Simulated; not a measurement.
**SiGe− (quartet): correlated methods under varied settings**

What do other methods and options give for SiGe− (quartet) at this geometry, and how long do they take?

Computed with an electronic-structure code, Gaussian basis. Level: the settings change from run to run.

24 further runs of the same task are left out: 19 that didn't finish, 5 set aside as unsound or not needed.

### Step 1. The system

The geometry is a PBE0/def2-TZVPD stationary point (not a proven minimum). No spin-orbit coupling is included. The filled d shell of Ge may be among the frozen orbitals whatever the setting's name suggests; the logs give the count.

2 atoms, charge -1, spin multiplicity 4.

Atoms are counted from 1 here; the program's logs count them from 0.

Bond lengths: Si1–Ge2 2.463 Å.

### Step 2. HF/cc-pVDZ

Contents of in.yaml:

```yaml
crystal:
  periodic: [false, false, false]
  atoms:
    - {symbol: Si, position_ang: [0.000000, 0.000000, 0.000000]}
    - {symbol: Ge, position_ang: [0.000000, 0.000000, 2.463500]}
basis:
  gaussian: {orbitals: cc-pVDZ}
total_charge: -1
magnetization: {spin_polarized: false, initial_magnetization: 3}
hamiltonian: {xc: hf}
output: {orbitals: {seedname: orbitals}}
```

Command:

```
dft run in.yaml --threads 1 --pin off --events-out ev --progress --plain --max-ram 2393MiB
```

The log of the run:

```text
Functional definition: HF
  name "HF"
  cite "Fock, Z. Phys. 61, 126 (1930) doi:10.1007/BF01340294"
  parent pbe
  exchange = exact_x
  correlation = 0
514 factors; integrals over basis functions are off by at most 9.7e-4 eV
mean field evaluation 1: about -64332.3039 eV, gradient 8.8e0 eV
mean field evaluation 2: about -64332.3062 eV, gradient 8.8e0 eV
mean field evaluation 4: about -64332.9468 eV, gradient 9.2e-1 eV
mean field evaluation 8: about -64332.9550 eV, gradient 9.6e-6 eV
mean field evaluation 16: about -64332.7844 eV, gradient 5.5e-1 eV
mean field evaluation 32: about -64332.9532 eV, gradient 1.6e-1 eV
mean field evaluation 64: about -64330.2350 eV, gradient 1.9e0 eV
mean field evaluation 96: about -64332.8887 eV, gradient 3.3e0 eV
mean field -64332.95498729 eV, -2364.1924893400 hartree, gradient 2.7e-5 eV, S^2 3.750000; 2 other end points of the search recorded, 0 dependent functions left out
reference -64332.95498729 eV, -2364.1924893400 hartree; 25, 22 occupied and 20, 23 virtual orbitals, 514 factors
Total energy: -64332.95498729 eV, -2364.1924893400 hartree
```

It took 8.5 s on 1 thread of Intel Xeon at 2.50GHz, shared host.

### Step 3. MP2 on ROHF/6-31G

Contents of in.yaml:

```yaml
crystal:
  periodic: [false, false, false]
  atoms:
    - {symbol: Si, position_ang: [0.000000, 0.000000, 0.000000]}
    - {symbol: Ge, position_ang: [0.000000, 0.000000, 2.463500]}
basis:
  gaussian: {orbitals: 6-31G}
total_charge: -1
magnetization: {spin_polarized: false, initial_magnetization: 3}
correlation: {method: mp2, electrons: outside_noble_gas}
```

Same command.

The log of the run (excerpt; [...] marks lines left out):

```text
Functional definition: HF
  name "HF"
  cite "Fock, Z. Phys. 61, 126 (1930) doi:10.1007/BF01340294"
  parent pbe
[...]
390 factors; integrals over basis functions are off by at most 3.6e-4 eV
[...]
mean field -64323.98736837 eV, -2363.8629354231 hartree, gradient 1.9e-6 eV, S^2 3.750000; 22 other end points of the search recorded, 0 dependent functions left out
unrestricted determinant -64324.05972611 eV, -2363.8655945209 hartree, S^2 4.4199
19 core orbitals not correlated: weight in the atoms' cores, before any rotation towards them, 0.999 or more for the frozen orbitals, at most 0.000 for the correlated occupied ones
reference -64323.98736837 eV, -2363.8629354231 hartree; 6, 3 occupied and 17, 20 virtual orbitals, 390 factors
second order -1.60249352 eV of doubles, -0.04255951 eV of singles
Total energy: -64325.63242141 eV, -2363.9233900071 hartree
```

It took 33 s on 1 thread of Intel Xeon at 2.50GHz, shared host.

### Step 4. CCSDT(Q)/B on UHF/STO-3G

Contents of in.yaml:

```yaml
crystal:
  periodic: [false, false, false]
  atoms:
    - {symbol: Si, position_ang: [0.000000, 0.000000, 0.000000]}
    - {symbol: Ge, position_ang: [0.000000, 0.000000, 2.463500]}
basis:
  gaussian: {orbitals: STO-3G}
total_charge: -1
magnetization: {spin_polarized: true, initial_magnetization: 3}
hamiltonian: {pseudopotentials: {relativity: none}}
correlation: {method: ccsdt_q_b, electrons: valence, diis_vectors: 4}
```

Launched as before.

The log of the run:

```text
Functional definition: HF
  name "HF"
  cite "Fock, Z. Phys. 61, 126 (1930) doi:10.1007/BF01340294"
  parent pbe
  exchange = exact_x
  correlation = 0
353 factors; integrals over basis functions are off by at most 3.4e-8 eV
mean field evaluation 1: about -63592.1046 eV, gradient 4.8e0 eV
mean field evaluation 2: about -63592.1120 eV, gradient 4.8e0 eV
mean field evaluation 4: about -63592.4356 eV, gradient 6.8e-1 eV
mean field evaluation 8: about -63592.4912 eV, gradient 1.9e-4 eV
mean field evaluation 16: about -63592.4706 eV, gradient 3.3e-1 eV
mean field evaluation 32: about -63592.1935 eV, gradient 3.0e-3 eV
mean field evaluation 64: about -63592.1667 eV, gradient 4.0e0 eV
mean field evaluation 96: about -63592.0375 eV, gradient 2.9e0 eV
mean field evaluation 128: about -63590.2690 eV, gradient 3.9e-4 eV
mean field evaluation 160: about -63592.1619 eV, gradient 1.0e0 eV
mean field evaluation 192: about -63592.1933 eV, gradient 6.1e-3 eV
mean field evaluation 224: about -63592.1412 eV, gradient 1.3e0 eV
mean field evaluation 256: about -63590.6919 eV, gradient 1.2e0 eV
mean field evaluation 288: about -63588.3303 eV, gradient 1.2e-3 eV
mean field evaluation 320: about -63591.0233 eV, gradient 1.1e0 eV
mean field evaluation 352: about -63590.2696 eV, gradient 8.3e-3 eV
mean field evaluation 384: about -63592.1836 eV, gradient 4.8e-1 eV
mean field evaluation 416: about -63591.0237 eV, gradient 5.4e0 eV
mean field evaluation 448: about -63588.9500 eV, gradient 2.2e-3 eV
mean field evaluation 480: about -63588.9578 eV, gradient 1.2e-2 eV
mean field evaluation 512: about -63590.8711 eV, gradient 2.9e-1 eV
mean field evaluation 544: about -63590.8633 eV, gradient 1.3e-2 eV
mean field evaluation 576: about -63592.2162 eV, gradient 3.9e-2 eV
mean field evaluation 608: about -63591.3535 eV, gradient 5.2e-2 eV
mean field evaluation 640: about -63592.3786 eV, gradient 1.4e0 eV
mean field evaluation 672: about -63586.0489 eV, gradient 1.1e1 eV
mean field evaluation 704: about -63588.6555 eV, gradient 1.1e0 eV
mean field evaluation 736: about -63588.3275 eV, gradient 1.8e-1 eV
mean field -63592.49109024 eV, -2336.9809430278 hartree, gradient 3.4e-6 eV, S^2 3.757770; 18 other end points of the search recorded, 0 dependent functions left out
determinant -63592.49109024 eV, -2336.9809430278 hartree, with singles and doubles -63593.70127578 eV, -2337.0254165260 hartree
determinant -63592.21613987 eV, -2336.9708387879 hartree, with singles and doubles -63593.43886426 eV, -2337.0157730806 hartree
determinant -63592.19200634 eV, -2336.9699518973 hartree, with singles and doubles -63593.50426283 eV, -2337.0181764337 hartree
determinant -63591.35340651 eV, -2336.9391339217 hartree, with singles and doubles -63592.16161645 eV, -2336.9688350891 hartree
determinant -63590.99127493 eV, -2336.9258258317 hartree, with singles and doubles -63593.49908512 eV, -2337.0179861565 hartree
determinant -63590.88567217 eV, -2336.9219450017 hartree, with singles and doubles -63592.34211404 eV, -2336.9754682534 hartree
determinant -63590.87202362 eV, -2336.9214434269 hartree, with singles and doubles -63592.28694252 eV, -2336.9734407375 hartree
determinant -63590.26896459 eV, -2336.8992814164 hartree, with singles and doubles -63592.39217102 eV, -2336.9773078136 hartree
determinant -63592.49109024 eV, -2336.9809430278 hartree, with singles and doubles -63593.70272804 eV, -2337.0254698955 hartree
determinant -63592.21613987 eV, -2336.9708387879 hartree, with singles and doubles -63593.93083216 eV, -2337.0338525673 hartree
determinant -63592.19200634 eV, -2336.9699518973 hartree, with singles and doubles -63593.93226623 eV, -2337.0339052686 hartree
determinant -63590.99127493 eV, -2336.9258258317 hartree, with singles and doubles -63593.90031305 eV, -2337.0327310108 hartree
determinant -63591.35340651 eV, -2336.9391339217 hartree, with singles and doubles -63592.63741710 eV, -2336.9863204405 hartree
determinant -63590.88567217 eV, -2336.9219450017 hartree, with singles and doubles -63592.52428253 eV, -2336.9821628218 hartree
determinant -63590.87202362 eV, -2336.9214434269 hartree, with singles and doubles -63592.51505591 eV, -2336.9818237500 hartree
determinant -63590.26896459 eV, -2336.8992814164 hartree, with singles and doubles -63592.49947087 eV, -2336.9812510101 hartree
14 core orbitals not correlated: weight in the atoms' cores, before any rotation towards them, 1.000 or more for the frozen orbitals, at most 0.000 for the correlated occupied ones
reference -63592.49109024 eV, -2336.9809430278 hartree; 11, 8 occupied and 2, 5 virtual orbitals, 353 factors
second order -0.73743698 eV of doubles, -0.00000000 eV of singles
cycle   1  -0.96731773 eV  change   -2.3e-1 eV  update   7.1e-2
cycle   2  -1.17251760 eV  change   -2.1e-1 eV  update   4.4e-2
cycle   3  -1.21815757 eV  change   -4.6e-2 eV  update   2.7e-2
cycle   4  -1.24521867 eV  change   -2.7e-2 eV  update   1.9e-2
cycle   5  -1.25250351 eV  change   -7.3e-3 eV  update   1.6e-2
cycle   6  -1.25380255 eV  change   -1.3e-3 eV  update   8.9e-3
cycle   7  -1.25355908 eV  change    2.4e-4 eV  update   8.2e-3
cycle   8  -1.25308131 eV  change    4.8e-4 eV  update   1.2e-2
cycle   9  -1.25301418 eV  change    6.7e-5 eV  update   1.4e-2
cycle  10  -1.25273124 eV  change    2.8e-4 eV  update   1.2e-2
cycle  11  -1.25264264 eV  change    8.9e-5 eV  update   2.1e-3
cycle  12  -1.25253561 eV  change    1.1e-4 eV  update   1.6e-3
cycle  13  -1.25246961 eV  change    6.6e-5 eV  update   1.4e-3
cycle  14  -1.25241417 eV  change    5.5e-5 eV  update   1.4e-3
cycle  15  -1.25238515 eV  change    2.9e-5 eV  update   1.3e-3
cycle  16  -1.25235808 eV  change    2.7e-5 eV  update   1.7e-3
cycle  17  -1.25233970 eV  change    1.8e-5 eV  update   5.0e-4
cycle  18  -1.25232449 eV  change    1.5e-5 eV  update   5.4e-4
cycle  19  -1.25231374 eV  change    1.1e-5 eV  update   3.4e-4
cycle  20  -1.25230658 eV  change    7.2e-6 eV  update   2.4e-4
cycle  21  -1.25230132 eV  change    5.3e-6 eV  update   1.9e-4
cycle  22  -1.25229936 eV  change    2.0e-6 eV  update   1.3e-4
cycle  23  -1.25229857 eV  change    7.9e-7 eV  update   4.4e-5
cycle  24  -1.25229930 eV  change   -7.3e-7 eV  update   7.1e-5
cycle  25  -1.25230049 eV  change   -1.2e-6 eV  update   6.8e-5
cycle  26  -1.25230176 eV  change   -1.3e-6 eV  update   3.2e-5
cycle  27  -1.25230331 eV  change   -1.6e-6 eV  update   3.5e-5
cycle  28  -1.25230478 eV  change   -1.5e-6 eV  update   2.8e-5
cycle  29  -1.25230598 eV  change   -1.2e-6 eV  update   1.7e-5
cycle  30  -1.25230693 eV  change   -9.5e-7 eV  update   2.4e-5
cycle  31  -1.25230774 eV  change   -8.1e-7 eV  update   1.9e-5
cycle  32  -1.25230832 eV  change   -5.8e-7 eV  update   6.1e-6
cycle  33  -1.25230881 eV  change   -4.8e-7 eV  update   1.0e-5
cycle  34  -1.25230910 eV  change   -3.0e-7 eV  update   7.4e-6
cycle  35  -1.25230922 eV  change   -1.2e-7 eV  update   6.2e-6
cycle  36  -1.25230926 eV  change   -3.8e-8 eV  update   9.0e-6
cycle  37  -1.25230921 eV  change    5.3e-8 eV  update   4.5e-6
cycle  38  -1.25230914 eV  change    7.1e-8 eV  update   3.3e-6
cycle  39  -1.25230899 eV  change    1.4e-7 eV  update   4.0e-6
cycle  40  -1.25230890 eV  change    9.8e-8 eV  update   2.0e-6
perturbative correction -0.00079136 eV, -0.0000290818 hartree
WARN: in the space of 9 natural orbitals, full CI finds another state of this spin 0.322 eV below this run's state, or below the method's energy where it doesn't find this run's state
Total energy: -63593.74419049 eV, -2337.0269936127 hartree
```

Wall time 41 s (1 thread of Intel Xeon at 2.50GHz, shared host).

From the report: ⟨S²⟩ of the determinant 3.758 (pure quartet: 3.75); correlation -1.2531 eV; T1 0.032; largest double amplitude 0.12. The report marks this result as in doubt.

(Part 1 of 2 ends here.)
